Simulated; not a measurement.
# TlCrSe2: magnetic states, part 2 of 2

This session on TlCrSe2 sets out to sweep the held total moment.

DFT PBEsol, scalar-relativistic, plane waves, PAW. Earlier steps stand in the parts before.

## Step 7: Held total moment set to 2.5 μB

input.yaml reads:

```yaml
crystal:
  lattice:
    - [1.794473128, 1.0360395435, 9.223412]
    - [-1.794473128, 1.0360395435, 9.223412]
    - [0.0, -2.072079087, 9.223412]
  atoms:
    - { symbol: Cr, position: [0.0, 0.0, 0.0] }
    - { symbol: Tl, position: [0.5, 0.5, 0.5] }
    - { symbol: Se, position: [0.38463233, 0.38463233, 0.38463233] }
    - { symbol: Se, position: [0.61536767, 0.61536767, 0.61536767] }
basis:
  ecutwfc: 420
kpoints:
  mp_grid: { grid: [12, 12, 12] }
hamiltonian:
  xc: pbesol
scf:
  occupations: { method: gaussian, width: 0.1 }
  lower_state_search: "off"
output:
  forces: true
  stress: true
  eigenvalues: true
magnetization:
  spin_polarized: true
  initial_magnetization: 2.5
  spin_locking: { lock_magnetization: hard }
```

On the command line:

```bash
dft run input.yaml --threads 1 --pin off --max-ram 2560MiB --backend cpu --events-out ev --progress --plain --runs-dir out
```

Output, cut to the lines that bear on the results:

```text
[...]
SCF converged after 18 iterations
Stability checked in part: among states of this total moment the steps that led to this state did not find it unstable. No probe was made; neither looks for a lower state of another moment (fixed_total_moment; see scf.lower_state_search)
an eigenvalue changed by more than its tolerance at an iteration that met the thresholds in force, so the SCF went on 2 times, its first undamped step at iteration 16: the last check found none over its tolerance
Magnetization: 2.5000 μB (30.7500 up, 28.2500 down)
Absolute magnetization: 3.3514 μB (∫|ρ↑−ρ↓|, with the PAW one-centre terms)
Spin contamination: 0.2689 ħ² per cell (⟨S²⟩ above its minimum at these occupations)
Per-site moments (μB) at R_I (Å): [(2.615823911205453, 1.0360539411701857), (-0.009044533012416105, 1.316803395463924), (-0.14300266693642016, 1.0360539411701861), (-0.14300266693641966, 1.0360539411701857)]
Free energy (F): -25494.646301 eV
[...]
E sigma→0 (E₀):  -25494.638792 eV
Entropy (-TS):   -0.015018 eV (-3.755 meV/atom)
Fermi energy:    8.232339 (↑ 8.222678, ↓ 8.242000) eV
[...]
--- Forces (eV/Å), atoms counted from 1 ---
  atom   1  Cr    -0.00000000    -0.00000000    -0.00000000
  atom   2  Tl    -0.00000000    -0.00000000    -0.00000000
  atom   3  Se     0.00000000     0.00000000    -0.26670583
  atom   4  Se     0.00000000    -0.00000000     0.26670583
[...]
--- Stress (GPa, compression-positive) ---
       -3.537709       0.000000       0.000000
        0.000000      -3.537709       0.000000
        0.000000       0.000000      -3.124514
  P = ⅓ Tr σ = -3.4000 GPa (-34.000 kbar)
--- Band table (eV; the first three rows and the last of 378) ---
[...]
```

It took 2.2 min on 1 thread of Arm Neoverse V2, shared host; peak memory 1.1 GiB.

This run gives -6373.6597 eV/atom at zero smearing, pressure -3.40 GPa, largest force 0.267 eV/Å and no gap on the mesh. Site moments in spheres: Cr +2.62, Se -0.14 (×2) μB; cell moment 2.50 μB.

## Step 8: Held total moment set to 3 μB

input.yaml: that of step 7 with these lines changed.

```diff
@@ -25,3 +25,3 @@
   spin_polarized: true
-  initial_magnetization: 2.5
+  initial_magnetization: 3.0
   spin_locking: { lock_magnetization: hard }
```

On the command line:

```bash
dft run input.yaml --threads 1 --pin off --max-ram 2560MiB --backend cpu --events-out ev --progress --plain --runs-dir out
```

Output, cut to the lines that bear on the results:

```text
Warning: output.stress: scf.convergence.dr2_threshold = 1e-7 eV (the SCF's general default) is looser than the 4e-10 eV advised for a printed stress (1e-10 eV for each atom of the cell: 4). What an SCF threshold leaves in a stress goes as its square root, and in the free energy as the [...]
Warning: RAYON_NUM_THREADS=1 ignored (pool sized by the plan → 1); use --threads N
[...]
Pseudopotentials: kind: paw
Pseudopotential: Cr, paw, valence charge 14, recommended cutoff 420 eV (normal), Cr.paw
Pseudopotential: Tl, paw, valence charge 13, recommended cutoff 420 eV (normal), Tl.paw
Pseudopotential: Se, paw, valence charge 16, recommended cutoff 420 eV (normal), Se.paw
Functional definition: PBEsol
[...]
Crystal: 4 atoms, lattice volume = 102.886 Å³
Basis set: ecut = 420 eV, 1969 PW (Γ), FFT grids on a1−a3, a2−a3, a3, exchange–correlation on 48×48×128 points (8 copies of the dense FFT grid, shifted against one another)
Bands: 38, of which v1, the nominal top of the filled ones, is band 30 counted from 1 (29 counted from 0)
[...]
Magnetization: 3.0000 μB (31.0000 up, 28.0000 down)
Absolute magnetization: 3.5018 μB (∫|ρ↑−ρ↓|, with the PAW one-centre terms)
Spin contamination: 0.1382 ħ² per cell (⟨S²⟩ above its minimum at these occupations)
Per-site moments (μB) at R_I (Å): [(2.676969848845139, 1.0360539411701857), (0.08565910896011068, 1.316803395463924), (-0.08904130154855693, 1.0360539411701861), (-0.0890413015485566, 1.0360539411701857)]
Free energy (F): -25494.595354 eV
[...]
E sigma→0 (E₀):  -25494.588529 eV
Entropy (-TS):   -0.013650 eV (-3.413 meV/atom)
Fermi energy:    8.080898 (↑ 8.328929, ↓ 7.832866) eV
[...]
--- Forces (eV/Å), atoms counted from 1 ---
  atom   1  Cr     0.00000000     0.00000000    -0.00000000
  atom   2  Tl    -0.00000000    -0.00000000     0.00000000
  atom   3  Se     0.00000000     0.00000000    -0.21495381
  atom   4  Se    -0.00000000    -0.00000000     0.21495381
[...]
--- Stress (GPa, compression-positive) ---
       -3.259926       0.000000      -0.000000
        0.000000      -3.259926       0.000000
        0.000000       0.000000      -2.863836
  P = ⅓ Tr σ = -3.1279 GPa (-31.279 kbar)
--- Band table (eV; the first three rows and the last of 378) ---
[...]
```

Wall time 2 min (1 thread of Arm Neoverse V2, shared host); peak memory 1.1 GiB.

Result: -6373.6471 eV/atom at zero smearing, pressure -3.13 GPa, largest force 0.215 eV/Å and no gap on the mesh. Site moments in spheres: Cr +2.68, Tl +0.09, Se -0.09 (×2) μB; cell moment 3.00 μB.

## Step 9: Held total moment: 3.5 μB

input.yaml: that of step 8 with these lines changed.

```diff
@@ -25,3 +25,3 @@
   spin_polarized: true
-  initial_magnetization: 3.0
+  initial_magnetization: 3.5
   spin_locking: { lock_magnetization: hard }
```

On the command line:

```bash
dft run input.yaml --threads 1 --pin off --max-ram 2560MiB --backend cpu --events-out ev --progress --plain --runs-dir out
```

Output, cut to the lines that bear on the results:

```text
[...]
SCF converged after 14 iterations
Stability checked in part: among states of this total moment the steps that led to this state did not find it unstable. No probe was made; neither looks for a lower state of another moment (fixed_total_moment; see scf.lower_state_search)
an eigenvalue changed by more than its tolerance at an iteration that met the thresholds in force, so the SCF went on 1 time: the last check found none over its tolerance
Magnetization: 3.5000 μB (31.2500 up, 27.7500 down)
Absolute magnetization: 3.6866 μB (∫|ρ↑−ρ↓|, with the PAW one-centre terms)
Spin contamination: 0.0817 ħ² per cell (⟨S²⟩ above its minimum at these occupations)
Per-site moments (μB) at R_I (Å): [(2.7360362179374818, 1.0360539411701857), (0.16220964261918552, 1.316803395463924), (-0.017119795139074783, 1.0360539411701861), (-0.017119795139074793, 1.0360539411701857)]
Free energy (F): -25494.425454 eV
[...]
E sigma→0 (E₀):  -25494.419084 eV
Entropy (-TS):   -0.012740 eV (-3.185 meV/atom)
Fermi energy:    8.020518 (↑ 8.467008, ↓ 7.574027) eV
[...]
--- Forces (eV/Å), atoms counted from 1 ---
  atom   1  Cr    -0.00000000     0.00000000    -0.00000000
  atom   2  Tl    -0.00000000     0.00000000     0.00000000
  atom   3  Se    -0.00000000     0.00000000    -0.22215720
  atom   4  Se     0.00000000    -0.00000000     0.22215720
[...]
--- Stress (GPa, compression-positive) ---
       -2.153182       0.000000       0.000000
        0.000000      -2.153182       0.000000
        0.000000       0.000000      -3.287830
  P = ⅓ Tr σ = -2.5314 GPa (-25.314 kbar)
--- Band table (eV; the first three rows and the last of 378) ---
[...]
```

It took 1.8 min on 1 thread of Arm Neoverse V2, shared host; peak memory 1.1 GiB.

This run gives -6373.6048 eV/atom at zero smearing, pressure -2.53 GPa, largest force 0.222 eV/Å and no gap on the mesh. Site moments in spheres: Cr +2.74, Tl +0.16 μB; cell moment 3.50 μB.

## Step 10: Held total moment set to 4 μB

input.yaml: that of step 9 with these lines changed.

```diff
@@ -25,3 +25,3 @@
   spin_polarized: true
-  initial_magnetization: 3.5
+  initial_magnetization: 4.0
   spin_locking: { lock_magnetization: hard }
```

On the command line:

```bash
dft run input.yaml --threads 1 --pin off --max-ram 2560MiB --backend cpu --events-out ev --progress --plain --runs-dir out
```

Output, cut to the lines that bear on the results:

```text
Warning: output.stress: scf.convergence.dr2_threshold = 1e-7 eV (the SCF's general default) is looser than the 4e-10 eV advised for a printed stress (1e-10 eV for each atom of the cell: 4). What an SCF threshold leaves in a stress goes as its square root, and in the free energy as the [...]
Warning: RAYON_NUM_THREADS=1 ignored (pool sized by the plan → 1); use --threads N
[...]
Pseudopotentials: kind: paw
Pseudopotential: Cr, paw, valence charge 14, recommended cutoff 420 eV (normal), Cr.paw
Pseudopotential: Tl, paw, valence charge 13, recommended cutoff 420 eV (normal), Tl.paw
Pseudopotential: Se, paw, valence charge 16, recommended cutoff 420 eV (normal), Se.paw
Functional definition: PBEsol
[...]
Crystal: 4 atoms, lattice volume = 102.886 Å³
Basis set: ecut = 420 eV, 1969 PW (Γ), FFT grids on a1−a3, a2−a3, a3, exchange–correlation on 48×48×128 points (8 copies of the dense FFT grid, shifted against one another)
Bands: 38, of which v1, the nominal top of the filled ones, is band 30 counted from 1 (29 counted from 0)
[...]
Magnetization: 4.0000 μB (31.5000 up, 27.5000 down)
Absolute magnetization: 4.0198 μB (∫|ρ↑−ρ↓|, with the PAW one-centre terms)
Spin contamination: 0.0599 ħ² per cell (⟨S²⟩ above its minimum at these occupations)
Per-site moments (μB) at R_I (Å): [(2.794811658245475, 1.0360539411701857), (0.1924151233112398, 1.316803395463924), (0.09549374584825641, 1.0360539411701861), (0.09549374584825641, 1.0360539411701857)]
Free energy (F): -25494.159075 eV
[...]
E sigma→0 (E₀):  -25494.156901 eV
Entropy (-TS):   -0.004347 eV (-1.087 meV/atom)
Fermi energy:    7.971180 (↑ 8.629705, ↓ 7.312656) eV
[...]
--- Forces (eV/Å), atoms counted from 1 ---
  atom   1  Cr     0.00000000     0.00000000    -0.00000000
  atom   2  Tl     0.00000000    -0.00000000    -0.00000000
  atom   3  Se     0.00000000     0.00000000    -0.24991461
  atom   4  Se    -0.00000000    -0.00000000     0.24991461
[...]
--- Stress (GPa, compression-positive) ---
       -1.057293       0.000000       0.000000
        0.000000      -1.057293       0.000000
        0.000000       0.000000      -3.346533
  P = ⅓ Tr σ = -1.8204 GPa (-18.204 kbar)
--- Band table (eV; the first three rows and the last of 378) ---
[...]
```

It took 96 s on 1 thread of Arm Neoverse V2, shared host; peak memory 1.1 GiB.

Result: -6373.5392 eV/atom at zero smearing, pressure -1.82 GPa, largest force 0.250 eV/Å and no gap on the mesh. Site moments in spheres: Cr +2.79, Tl +0.19, Se +0.10 (×2) μB; cell moment 4.00 μB.

## Step 11: The sweep of the held total moment side by side

The total moment of the cell is held at each value, at fixed atoms.

```
held moment (μB/cell)  energy above the lowest (meV/atom)  pressure (GPa)
                 0.00                                 214            -7.2
                 1.00                                 147            -5.6
                 1.50                                87.5            -4.4
                 2.00                                25.7            -3.4
                 2.50                                0.00            -3.4
                 3.00                                12.6            -3.1
                 3.50                                54.9            -2.5
                 4.00                                 120            -1.8
```

Stopped at the time limit and not shown: 0.5 μB.

## Step 12: Summary of results

What follows sums up all 2 parts.

```
                    quantity         value
held moment of lowest energy  2.50 μB/cell
```

What this shows: The energy is lowest at 2.50 μB per cell on this grid, 214 meV/atom under the state without net moment. The pressure climbs by 5.4 GPa from the first to the last point: a larger moment wants a larger cell. The runs treat Tl without spin-orbit coupling.
